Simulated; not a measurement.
# YVO4: one candidate structure, part 2 of 2

Where does YVO4 go from the start given, structure reported for this formula (I4_1/amd, No. 141)?

DFT PBE, scalar-relativistic, plane waves, PAW. Earlier steps stand in the parts before.

## Step 3: Relaxing cell and atoms

The input, input.yaml:

```yaml
crystal:
  lattice:
    - [-3.55915, 3.55915, 3.14465]
    - [3.55915, -3.55915, 3.14465]
    - [3.55915, 3.55915, -3.14465]
  atoms:
    - { symbol: "Y", position: [0.75, 0.25, 0.5] }
    - { symbol: "Y", position: [0.0, 0.0, 0.0] }
    - { symbol: V, position: [0.5, 0.5, 0.0] }
    - { symbol: V, position: [0.25, 0.75, 0.5] }
    - { symbol: O, position: [0.51, 0.3258, 0.1842] }
    - { symbol: O, position: [0.0758, 0.3916, 0.3158] }
    - { symbol: O, position: [0.1416, 0.3258, 0.8158] }
    - { symbol: O, position: [0.0758, 0.76, 0.6842] }
    - { symbol: O, position: [0.24, 0.9242, 0.3158] }
    - { symbol: O, position: [0.6742, 0.49, 0.8158] }
    - { symbol: O, position: [0.6084, 0.9242, 0.6842] }
    - { symbol: O, position: [0.6742, 0.8584, 0.1842] }
basis:
  ecutwfc: 420
kpoints:
  mp_grid: { grid: [6, 6, 6] }
hamiltonian:
  xc: pbe
scf:
  occupations: { method: gaussian, width: 0.02 }
output:
  forces: true
  stress: true
  eigenvalues: true
relax:
  adjacent_minimum: "off"
  f_tol: 0.01
  max_steps: 80
  cell: { stress_tol: 0.05 }
```

Launch:

```
dft run input.yaml --threads 1 --pin off --max-ram 2560MiB --backend cpu --events-out ev --progress --plain --runs-dir out
```

The log of the run:

```text
Warning: RAYON_NUM_THREADS=1 ignored (pool sized by the plan → 1); use --threads N
Engine: dft, aarch64-unknown-linux-gnu
Pseudopotentials: kind: paw
Pseudopotential: Y, paw, valence charge 11, recommended cutoff 420 eV (normal), Y.paw
Pseudopotential: V, paw, valence charge 13, recommended cutoff 420 eV (normal), V.paw
Pseudopotential: O, paw, valence charge 6, recommended cutoff 420 eV (normal), O.paw
Functional definition: PBE
  parameter kappa = 0.804
  parameter beta = 0.06672455060314922
  exchange = pbe_x(kappa = kappa, mu = beta*pi^2/3)
  correlation = pbe_c(beta = beta)
Crystal: 12 atoms, lattice volume = 159.340 Å³
Basis set: ecut = 420 eV, 3111 PW (Γ), exchange–correlation on 80×80×80 points (8 copies of the dense FFT grid, shifted against one another)
Bands: 60, of which v1, the nominal top of the filled ones, is band 48 counted from 1 (47 counted from 0)
Symmetry: 16 space group operations
Space group: I41/amd (ITA 141), of the structure as read, at distance tolerance 5.4e-5 Å
k-points: 30 of 216
Non-local potential: Y, projectors of the file, l = 0: 3, l = 1: 2, l = 2: 2, l = 3: 1
Non-local potential: V, projectors of the file, l = 0: 3, l = 1: 2, l = 2: 3, l = 3: 1
Non-local potential: O, projectors of the file, l = 0: 2, l = 1: 2, l = 2: 1
PAW form: soft (Blöchl's): semilocal exchange-correlation on the pseudo side does not see the compensation charge
PAW one-centre angular grid: Y, 590 points (default); XC on 64 Gauss nodes
PAW one-centre angular grid: V, 590 points (default); XC on 64 Gauss nodes
PAW one-centre angular grid: O, 110 points (default); XC on 64 Gauss nodes
Initial density: superposition of atomic densities (neutral atoms: chi_scale 0, normalization atom), corrected by the library's trained network
Initial wavefunctions: pseudopotential atomic-orbital guess
Functional: x = pbe(κ = 0.804, μ = 0.2195149727645171), c = pbe(β = 0.06672455060314922)
SCF iter   1: F=—  HF=-18078.431203 eV  |F-HF|=—  |Δ(HF+E_count)|=         —  Δρ=2.24e-3  dr2=8.11e-3  ethr=1.77e-3  ⟨swp⟩=5.1  Hψ=6039  notcnv=0  defer=2
preconditioner: auto → Resta (q_TF=auto, 2.507 Å⁻¹)  ε∞=5.0  [insulator: Δε(μ)=2.981 eV  Ē_g=12.879 eV  σ=0.020 eV  W_gap=1.00  n_scr=46 (ndim 8)  ℏωp=25.6 eV  f_vac=0.072  D(μ)=0.00/eV (n_scr^D=0)  ε∞_Penn≈5.0]
SCF iter   2: F=—  HF=-18078.436760 eV  |F-HF|=—  |Δ(HF+E_count)|=   5.56e-3  Δρ=2.27e-3  dr2=8.04e-3  ethr=8.45e-6  ⟨swp⟩=2.0  Hψ=3518  notcnv=0  defer=233
SCF iter   3: F=—  HF=-18078.436213 eV  |F-HF|=—  |Δ(HF+E_count)|=   5.47e-4  Δρ=6.39e-4  dr2=2.94e-4  ethr=8.37e-6  ⟨swp⟩=2.0  Hψ=2392  notcnv=0  defer=233
SCF iter   4: F=—  HF=-18078.436815 eV  |F-HF|=—  |Δ(HF+E_count)|=   6.02e-4  Δρ=1.17e-4  dr2=8.84e-6  ethr=3.06e-7  ⟨swp⟩=2.0  Hψ=2483  notcnv=0  defer=233
SCF iter   5: F=—  HF=-18078.436776 eV  |F-HF|=—  |Δ(HF+E_count)|=   3.83e-5  Δρ=3.10e-5  dr2=1.29e-6  ethr=9.20e-9  ⟨swp⟩=2.0  Hψ=2939  notcnv=0  defer=233
SCF iter   6: F=—  HF=-18078.436777 eV  |F-HF|=—  |Δ(HF+E_count)|=   7.79e-7  Δρ=9.81e-6  dr2=1.45e-7  ethr=1.34e-9  ⟨swp⟩=2.0  Hψ=2273  notcnv=0  defer=233
SCF iter   7: F=-18078.436777 eV  HF=-18078.436777 eV  |F-HF|=2.76e-8  |Δ(HF+E_count)|=   6.18e-8  Δρ=5.10e-6  dr2=5.26e-8  ethr=1.04e-10  ⟨swp⟩=9.6  Hψ=6761  notcnv=0
SCF 1 converged in 7 iterations: F = -18078.436777 eV  dr2 = 5.26e-8
relax step   1: F+E_penalty+E_count = -18078.43677714 eV  Δ(F+E_penalty+E_count) = +0.000e0 eV  max|allowed force component| = 2.027e-1 eV/Å  Δτ_max = 0.0000 Å  P = +3.665 GPa  Ω = 159.340 Å³  (7 SCF iters, dr2 threshold 1.00e-7 eV, accepted)
Crystal: 12 atoms, lattice volume = 163.815 Å³
Basis set: ecut = 420 eV, 3147 PW (Γ), exchange–correlation on 80×80×80 points (8 copies of the dense FFT grid, shifted against one another)
Initial density: handed on by an earlier stage of this run
Initial wavefunctions: those handed on with the density
iter 1 solved again at ethr=3.87e-5 eV; its pass at ethr=3.10e-3 eV (dr2=3.71e-2 eV) is discarded
SCF iter   1: F=—  HF=-18078.460333 eV  |F-HF|=—  |Δ(HF+E_count)|=         —  Δρ=4.19e-3  dr2=3.79e-2  ethr=3.87e-5  ⟨swp⟩=2.5  Hψ=7297  notcnv=0
preconditioner: auto → Resta (q_TF=auto, 2.496 Å⁻¹)  ε∞=4.9  [insulator: Δε(μ)=2.895 eV  Ē_g=12.743 eV  σ=0.020 eV  W_gap=1.00  n_scr=46 (ndim 8)  ℏωp=25.3 eV  f_vac=0.087  D(μ)=0.00/eV (n_scr^D=0)  ε∞_Penn≈4.9]
SCF iter   2: F=—  HF=-18078.457891 eV  |F-HF|=—  |Δ(HF+E_count)|=   2.44e-3  Δρ=4.19e-3  dr2=3.29e-2  ethr=3.87e-5  ⟨swp⟩=2.9  Hψ=2995  notcnv=0
SCF iter   3: F=—  HF=-18078.453937 eV  |F-HF|=—  |Δ(HF+E_count)|=   3.95e-3  Δρ=1.17e-3  dr2=4.55e-3  ethr=3.43e-5  ⟨swp⟩=2.2  Hψ=2198  notcnv=0
SCF iter   4: F=—  HF=-18078.452925 eV  |F-HF|=—  |Δ(HF+E_count)|=   1.01e-3  Δρ=3.46e-4  dr2=4.24e-4  ethr=4.74e-6  ⟨swp⟩=2.7  Hψ=3208  notcnv=0
SCF iter   5: F=—  HF=-18078.452879 eV  |F-HF|=—  |Δ(HF+E_count)|=   4.61e-5  Δρ=1.38e-4  dr2=3.16e-5  ethr=4.42e-7  ⟨swp⟩=2.0  Hψ=2534  notcnv=0
SCF iter   6: F=—  HF=-18078.452915 eV  |F-HF|=—  |Δ(HF+E_count)|=   3.65e-5  Δρ=3.93e-5  dr2=2.65e-6  ethr=3.29e-8  ⟨swp⟩=2.0  Hψ=2511  notcnv=0
SCF iter   7: F=-18078.452918 eV  HF=-18078.452919 eV  |F-HF|=2.41e-7  |Δ(HF+E_count)|=   3.32e-6  Δρ=1.46e-5  dr2=4.15e-7  ethr=1.25e-9  ⟨swp⟩=7.0  Hψ=7468  notcnv=0
SCF 2 converged in 7 iterations: F = -18078.452918 eV  dr2 = 4.15e-7
relax step   2: F+E_penalty+E_count = -18078.45291832 eV  Δ(F+E_penalty+E_count) = -1.614e-2 eV  max|allowed force component| = 1.752e-1 eV/Å  Δτ_max = 0.0094 Å  P = -0.206 GPa  Ω = 163.815 Å³  energy of the carried Pulay correction = -1.619e-2 eV  (7 SCF iters, dr2 threshold 1.20e-6 eV, accepted)
Crystal: 12 atoms, lattice volume = 162.969 Å³
Basis set: ecut = 420 eV, 3131 PW (Γ), exchange–correlation on 80×80×80 points (8 copies of the dense FFT grid, shifted against one another)
iter 1 solved again at ethr=3.20e-6 eV; its pass at ethr=3.10e-3 eV (dr2=3.07e-3 eV) is discarded
SCF iter   1: F=—  HF=-18078.463696 eV  |F-HF|=—  |Δ(HF+E_count)|=         —  Δρ=9.88e-4  dr2=3.04e-3  ethr=3.20e-6  ⟨swp⟩=2.1  Hψ=7443  notcnv=0
preconditioner: auto → Resta (q_TF=auto, 2.498 Å⁻¹)  ε∞=4.9  [insulator: Δε(μ)=2.916 eV  Ē_g=12.762 eV  σ=0.020 eV  W_gap=1.00  n_scr=46 (ndim 8)  ℏωp=25.4 eV  f_vac=0.079  D(μ)=0.00/eV (n_scr^D=0)  ε∞_Penn≈4.9]
SCF iter   2: F=—  HF=-18078.463461 eV  |F-HF|=—  |Δ(HF+E_count)|=   2.35e-4  Δρ=1.07e-3  dr2=1.91e-3  ethr=3.17e-6  ⟨swp⟩=2.0  Hψ=2641  notcnv=0
SCF iter   3: F=—  HF=-18078.463218 eV  |F-HF|=—  |Δ(HF+E_count)|=   2.42e-4  Δρ=3.68e-4  dr2=4.08e-4  ethr=1.99e-6  ⟨swp⟩=2.0  Hψ=2773  notcnv=0
SCF iter   4: F=—  HF=-18078.463078 eV  |F-HF|=—  |Δ(HF+E_count)|=   1.40e-4  Δρ=1.10e-4  dr2=4.08e-5  ethr=4.25e-7  ⟨swp⟩=2.4  Hψ=2546  notcnv=0
SCF iter   5: F=—  HF=-18078.463069 eV  |F-HF|=—  |Δ(HF+E_count)|=   9.55e-6  Δρ=3.31e-5  dr2=3.29e-6  ethr=4.25e-8  ⟨swp⟩=2.0  Hψ=2462  notcnv=0
SCF iter   6: F=-18078.463070 eV  HF=-18078.463070 eV  |F-HF|=1.02e-7  |Δ(HF+E_count)|=   8.44e-7  Δρ=9.77e-6  dr2=1.85e-7  ethr=1.25e-9  ⟨swp⟩=7.1  Hψ=7490  notcnv=0
SCF 3 converged in 6 iterations: F = -18078.463070 eV  dr2 = 1.85e-7
relax step   3: F+E_penalty+E_count = -18078.46306969 eV  Δ(F+E_penalty+E_count) = -1.015e-2 eV  max|allowed force component| = 9.508e-3 eV/Å  Δτ_max = 0.0069 Å  P = +0.010 GPa  Ω = 162.969 Å³  energy of the carried Pulay correction = -1.316e-2 eV  (6 SCF iters, dr2 threshold 1.20e-6 eV, accepted)
[... 9 lines left out ...]
relax step   4: F+E_penalty+E_count = -18078.46343554 eV  Δ(F+E_penalty+E_count) = -3.658e-4 eV  max|allowed force component| = 5.046e-3 eV/Å  Δτ_max = 0.0007 Å  P = +0.029 GPa  Ω = 162.932 Å³  energy of the carried Pulay correction = -1.303e-2 eV  (5 SCF iters, dr2 threshold 1.50e-7 eV, accepted)
[... 9 lines left out ...]
relax step   5: F+E_penalty+E_count = -18078.46339267 eV  Δ(F+E_penalty+E_count) = +4.287e-5 eV  max|allowed force component| = 8.283e-4 eV/Å  Δτ_max = 0.0002 Å  P = +0.004 GPa  Ω = 162.946 Å³  energy of the carried Pulay correction = -1.308e-2 eV  (5 SCF iters, dr2 threshold 8.63e-9 eV, accepted)
[... 9 lines left out ...]
relax step   6: F+E_penalty+E_count = -18078.47810823 eV  Δ(F+E_penalty+E_count) = -1.472e-2 eV  max|allowed force component| = 1.062e-3 eV/Å  Δτ_max = 0.0000 Å  P = +0.170 GPa  Ω = 162.946 Å³  stress off target by 1.96e-1 GPa  SCF on the basis re-selected at this cell (its energy is not comparable with the rows above)  (6 SCF iters)
[... 10 lines left out ...]
relax step   7: F+E_penalty+E_count = -18078.47745852 eV  Δ(F+E_penalty+E_count) = +6.497e-4 eV  max|allowed force component| = 2.701e-3 eV/Å  Δτ_max = 0.0004 Å  P = +0.002 GPa  Ω = 163.160 Å³  energy of the carried Pulay correction = -7.836e-4 eV  (5 SCF iters, dr2 threshold 9.61e-8 eV, accepted)
iter 1 solved again at ethr=1.11e-7 eV; its pass at ethr=3.10e-3 eV (dr2=1.07e-4 eV) is discarded
SCF iter   1: F=—  HF=-18078.478094 eV  |F-HF|=—  |Δ(HF+E_count)|=         —  Δρ=4.89e-5  dr2=1.75e-7  ethr=1.11e-7  ⟨swp⟩=3.3  Hψ=11154  notcnv=0
preconditioner: auto → Resta (q_TF=auto, 2.497 Å⁻¹)  ε∞=5.0  [insulator: Δε(μ)=2.904 eV  Ē_g=12.745 eV  σ=0.020 eV  W_gap=1.00  n_scr=46 (ndim 8)  ℏωp=25.3 eV  f_vac=0.080  D(μ)=0.00/eV (n_scr^D=0)  ε∞_Penn≈5.0]
SCF iter   2: F=—  HF=-18078.478100 eV  |F-HF|=—  |Δ(HF+E_count)|=   5.93e-6  Δρ=2.49e-5  dr2=8.81e-8  ethr=1.82e-10  ⟨swp⟩=2.0  Hψ=3240  notcnv=0
SCF iter   3: F=—  HF=-18078.478118 eV  |F-HF|=—  |Δ(HF+E_count)|=   1.81e-5  Δρ=1.08e-5  dr2=9.33e-8  ethr=9.18e-11  ⟨swp⟩=2.0  Hψ=2480  notcnv=0
SCF iter   4: F=—  HF=-18078.478120 eV  |F-HF|=—  |Δ(HF+E_count)|=   2.42e-6  Δρ=1.89e-6  dr2=8.67e-9  ethr=9.18e-11  ⟨swp⟩=2.3  Hψ=2952  notcnv=0
SCF iter   5: F=—  HF=-18078.478120 eV  |F-HF|=—  |Δ(HF+E_count)|=   5.84e-8  Δρ=1.47e-6  dr2=1.42e-9  ethr=9.03e-12  ⟨swp⟩=2.4  Hψ=2522  notcnv=0
SCF iter   6: F=-18078.478120 eV  HF=-18078.478120 eV  |F-HF|=2.76e-10  |Δ(HF+E_count)|=   6.29e-8  Δρ=1.91e-7  dr2=3.56e-11  ethr=1.00e-12  ⟨swp⟩=3.4  Hψ=7096  notcnv=0
SCF 8 converged in 6 iterations: F = -18078.478120 eV  dr2 = 3.56e-11
relax step   8: F+E_penalty+E_count = -18078.47812015 eV  Δ(F+E_penalty+E_count) = -6.616e-4 eV  max|allowed force component| = 2.711e-3 eV/Å  Δτ_max = 0.0000 Å  P = +0.006 GPa  Ω = 163.160 Å³  stress off target by 1.72e-2 GPa  SCF on the basis re-selected at this cell (its energy is not comparable with the rows above)  (6 SCF iters)
basis re-selected at this cell: Δ(F+E_penalty+E_count) = -6.616e-4 eV, ΔP = +0.004 GPa vs the last step (what re-selecting the basis moved, of the pressure what is left beyond the Pulay correction that the steps carried, after the strain that the cell walked since its last selection, with what the two solves' SCF thresholds leave and, on support functions, any second-order correction that the steps lacked; it is no measure of the basis error at this ecutwfc). This SCF's stress stands 1.72e-2 GPa from its target on what of the cell is left free (relax.cell.stress_tol is 5.00e-2 GPa) and its largest allowed force component is 2.71e-3 eV/Å (relax.f_tol is 1.00e-2 eV/Å): within both
SCF converged after 6 iterations
Free energy (F): -18078.478120 eV
Harris-Foulkes:  -18078.478120 eV  (|F-HF|=2.76e-10)
Internal energy: -18078.478120 eV  (E = F + TS)
E sigma→0 (E₀):  -18078.478120 eV
Fermi energy:    7.492834 eV
--- Per-component energies (eV) ---
  E_band       = -877.314079
  E_kinetic    = 2681.422833
  E_local      = -7385.555921  (includes V_loc(G=0)·N_el)
  E_nonlocal   = 379.513321
  E_hartree    = 2853.980446
  E_xc         = -1199.620902
  E_vxc        = -1483.862053  (∫ρ·V_xc dr)
  E_paw        = -9133.711617  (= ΣΔE_a)
  E_vpaw       = -776.813556  (= ΣTr[D̂ρ^β])
  E_aug_tail   = 0.020157  (compensation charges beyond the density's cutoff)
  E_ewald      = -6274.526437
  E_smearing   = -0.000000  (= −TS)
  E_closure    = -0.000000  (closes the sum)
  Σ components = -18078.478120   (vs F -18078.478120, Δ=0.00e0)
--- Forces (eV/Å), atoms counted from 1 ---
  atom   1  Y     -0.00000000     0.00000000     0.00000000
  atom   2  Y     -0.00000000     0.00000000     0.00000000
  atom   3  V      0.00000000     0.00000000     0.00000000
  atom   4  V     -0.00000000     0.00000000     0.00000000
  atom   5  O      0.00000000    -0.00271075    -0.00142793
  atom   6  O      0.00271075     0.00000000    -0.00142793
  atom   7  O      0.00000000     0.00271075    -0.00142793
  atom   8  O     -0.00271075    -0.00000000    -0.00142793
  atom   9  O     -0.00000000     0.00271075     0.00142793
  atom  10  O      0.00271075    -0.00000000     0.00142793
  atom  11  O      0.00000000    -0.00271075     0.00142793
  atom  12  O     -0.00271075    -0.00000000     0.00142793
  max |Σ_I F_I| component: 1.04e-17 eV/Å
--- Stress (GPa, compression-positive) ---
        0.017240       0.000000       0.000000
        0.000000       0.017240      -0.000000
       -0.000000       0.000000      -0.015439
  P = ⅓ Tr σ = 0.0063 GPa (0.063 kbar)
--- Band table (eV; the first three rows and the last of 30) ---
  k-point 0: bands = ["-57.5375", "-57.5370", "-33.8398", "-33.8186", "-31.6026", "-31.6025", "-31.4313", "-31.4313", "-31.4269", "-31.4269", "-14.2328", "-14.2328", "-14.1078", "-13.9870", "-13.8678", "-13.8678", "-10.6966", "-10.0665", "-9.7252", "-9.7130", "-9.7130", "-9.4487", "-9.4158", "-9.4158", "1.9642", "2.3770", "2.5458", "2.6201", "2.8220", "2.8220", "3.1889", "3.2896", "3.2896", "3.4871", "3.4871", "3.5788", "3.7108", "4.2665", "4.3095", "4.5048", "4.8139", "4.8139", "5.6201", "5.6241", "5.6241", "5.6531", "5.6531", "6.0410", "8.9447", "9.6064", "9.8308", "9.8836", "10.2217", "11.2853", "11.3807", "11.3807", "11.8461", "11.8461", "12.3637", "13.0522"]
  k-point 1: bands = ["-57.5374", "-57.5370", "-33.8384", "-33.8201", "-31.6026", "-31.6025", "-31.4310", "-31.4310", "-31.4272", "-31.4272", "-14.2465", "-14.2143", "-14.0607", "-14.0416", "-13.9008", "-13.8440", "-10.6072", "-10.0503", "-9.8291", "-9.7380", "-9.5713", "-9.5697", "-9.4944", "-9.3329", "2.0239", "2.3937", "2.5522", "2.5795", "2.7814", "2.9427", "3.0602", "3.2210", "3.2500", "3.3608", "3.5416", "3.8013", "3.8635", "4.2553", "4.3316", "4.6148", "4.8149", "4.8740", "5.4770", "5.4925", "5.5644", "5.5952", "5.6641", "5.9838", "9.0610", "9.6083", "9.7809", "9.9222", "10.2648", "11.1968", "11.2379", "11.3239", "11.5794", "11.7339", "12.6412", "13.0829"]
  k-point 2: bands = ["-57.5373", "-57.5371", "-33.8345", "-33.8240", "-31.6026", "-31.6026", "-31.4302", "-31.4302", "-31.4280", "-31.4280", "-14.2454", "-14.1605", "-14.1313", "-13.9823", "-13.9706", "-13.8402", "-10.3718", "-10.0113", "-9.8667", "-9.8010", "-9.7113", "-9.7023", "-9.4291", "-9.2960", "2.1910", "2.4264", "2.5320", "2.5700", "2.6913", "2.7826", "3.0920", "3.1142", "3.2189", "3.5557", "3.6312", "3.9982", "4.0462", "4.1096", "4.4669", "4.7903", "4.8371", "5.0515", "5.2150", "5.2808", "5.3671", "5.4640", "5.6617", "5.8317", "9.3486", "9.6262", "9.6839", "9.9428", "10.4147", "10.9949", "11.0053", "11.1222", "11.1850", "11.4667", "13.0911", "13.2152"]
  k-point 29: bands = ["-57.5372", "-57.5372", "-33.8292", "-33.8292", "-31.6025", "-31.6025", "-31.4320", "-31.4320", "-31.4263", "-31.4263", "-14.2521", "-14.2521", "-14.0523", "-14.0523", "-13.8523", "-13.8523", "-10.3748", "-10.3748", "-9.6761", "-9.6761", "-9.5926", "-9.5926", "-9.4524", "-9.4524", "2.2973", "2.2973", "2.6021", "2.6021", "2.6240", "2.6240", "3.5022", "3.5022", "3.6186", "3.6186", "3.8980", "3.8980", "3.9363", "3.9363", "4.1619", "4.1619", "5.0403", "5.0403", "5.1641", "5.1641", "5.2491", "5.2491", "5.4740", "5.4740", "9.6451", "9.6451", "9.9221", "9.9221", "10.7443", "10.7443", "11.1876", "11.1876", "11.8312", "11.8312", "12.9941", "12.9941"]
--- Relaxed structure (6 steps of the walk, 6 accepted, 2 SCFs on fresh bases) ---
  F+E_penalty+E_count = -18078.47812015 eV   max|allowed force component| = 2.711e-3 eV/Å   (the final SCF, on the basis selected at the relaxed cell)
  cell:  # Å, volume = 163.1596 Å³
    - [-3.5947813818691157, 3.5947813818691157, 3.1565134825132675]
    - [3.5947813818691157, -3.5947813818691157, 3.1565134825132675]
    - [3.5947813818691157, 3.5947813818691157, -3.1565134825132675]
  atoms:
    - { symbol: Y, position: [0.75, 0.24999999999999994, 0.49999999999999994] }
    - { symbol: Y, position: [1.0754644704931935e-19, 1.0897437160532995e-19, -3.918859614829617e-20] }
    - { symbol: V, position: [0.49999999999999994, 0.49999999999999994, -3.918859614829607e-20] }
    - { symbol: V, position: [0.24999999999999994, 0.75, 0.49999999999999994] }
    - { symbol: O, position: [0.5101842546296573, 0.3261655618346383, 0.18401869279501903] }
    - { symbol: O, position: [0.07616556183463825, 0.3921468690396192, 0.31598130720498097] }
    - { symbol: O, position: [0.1421468690396192, 0.32616556183463824, 0.815981307204981] }
    - { symbol: O, position: [0.0761655618346382, 0.7601842546296573, 0.6840186927950191] }
    - { symbol: O, position: [0.23981574537034267, 0.9238344381653617, 0.31598130720498097] }
    - { symbol: O, position: [0.6738344381653618, 0.4898157453703427, 0.815981307204981] }
    - { symbol: O, position: [0.6078531309603807, 0.9238344381653617, 0.684018692795019] }
    - { symbol: O, position: [0.673834438165362, 0.8578531309603811, 0.18401869279501903] }
```

Run time: 4.3 min. Hardware: 1 thread of Arm Neoverse N1, shared host; peak memory 0.55 GiB.

The steps of the relaxation:

| step | energy from step 1 (eV/cell) | largest force component (eV/Å) | pressure (GPa) | volume (Å³) |
| --- | --- | --- | --- | --- |
| 1 | 0.0000 | 0.2027 | 3.67 | 159.34 |
| 2 | -0.0161 | 0.1752 | -0.21 | 163.82 |
| 3 | -0.0263 | 0.0095 | 0.01 | 162.97 |
| 4 | -0.0267 | 0.0050 | 0.03 | 162.93 |
| 5 | -0.0266 | 0.0008 | 0.00 | 162.95 |
| 6 | -0.0413 | 0.0011 | 0.17 | 162.95 |
| 7 | -0.0407 | 0.0027 | 0.00 | 163.16 |
| 8 | -0.0413 | 0.0027 | 0.01 | 163.16 |

Step 1 is the start. Steps 6, 8 each repeat the geometry before them on a plane-wave basis chosen anew, so the energy can jump there without any move.

Lengths and angles in the start's conventional setting:

|  | before | after | change |
| --- | --- | --- | --- |
| a (Å) | 7.118 | 7.190 | +1.0 % |
| b (Å) | 7.118 | 7.190 | +1.0 % |
| c (Å) | 6.289 | 6.313 | +0.4 % |
| volume (Å³/atom) | 13.28 | 13.60 | +2.4 % |
| shortest distance (Å) | 1.709 | 1.719 | +0.6 % |
| space group (0.01 Å) | I4_1/amd | I4_1/amd | same |

Forces and stress were held to the start's 16 operations: a distortion of lower symmetry was not tested.

## Step 4: Results

The summary covers parts 1 to 2. Changes of volume or cell count from the first structure of part 1.

Formation energies count from the elements, computed with the same settings in runs not shown here.

```
                          quantity                                                                      value
               cell (conventional)  a = 7.190 Å, b = 7.190 Å, c = 6.313 Å, α = 90.00°, β = 90.00°, γ = 90.00°
                       space group                                                         I4_1/amd (No. 141)
                            volume                                                              13.60 Å³/atom
                   gap on the mesh                                                                    2.90 eV
formation energy from the elements                                                             -3.047 eV/atom
```

The space group stayed I4_1/amd, and from the first guess the volume went from 13.28 to 13.60 Å³/atom. With -3.05 eV/atom it lies under the elements, which doesn't yet make it stable against other compounds of them.

The gaps are Kohn-Sham values of a semilocal functional, not quasiparticle or optical gaps. Such gaps usually fall short of the measured ones.
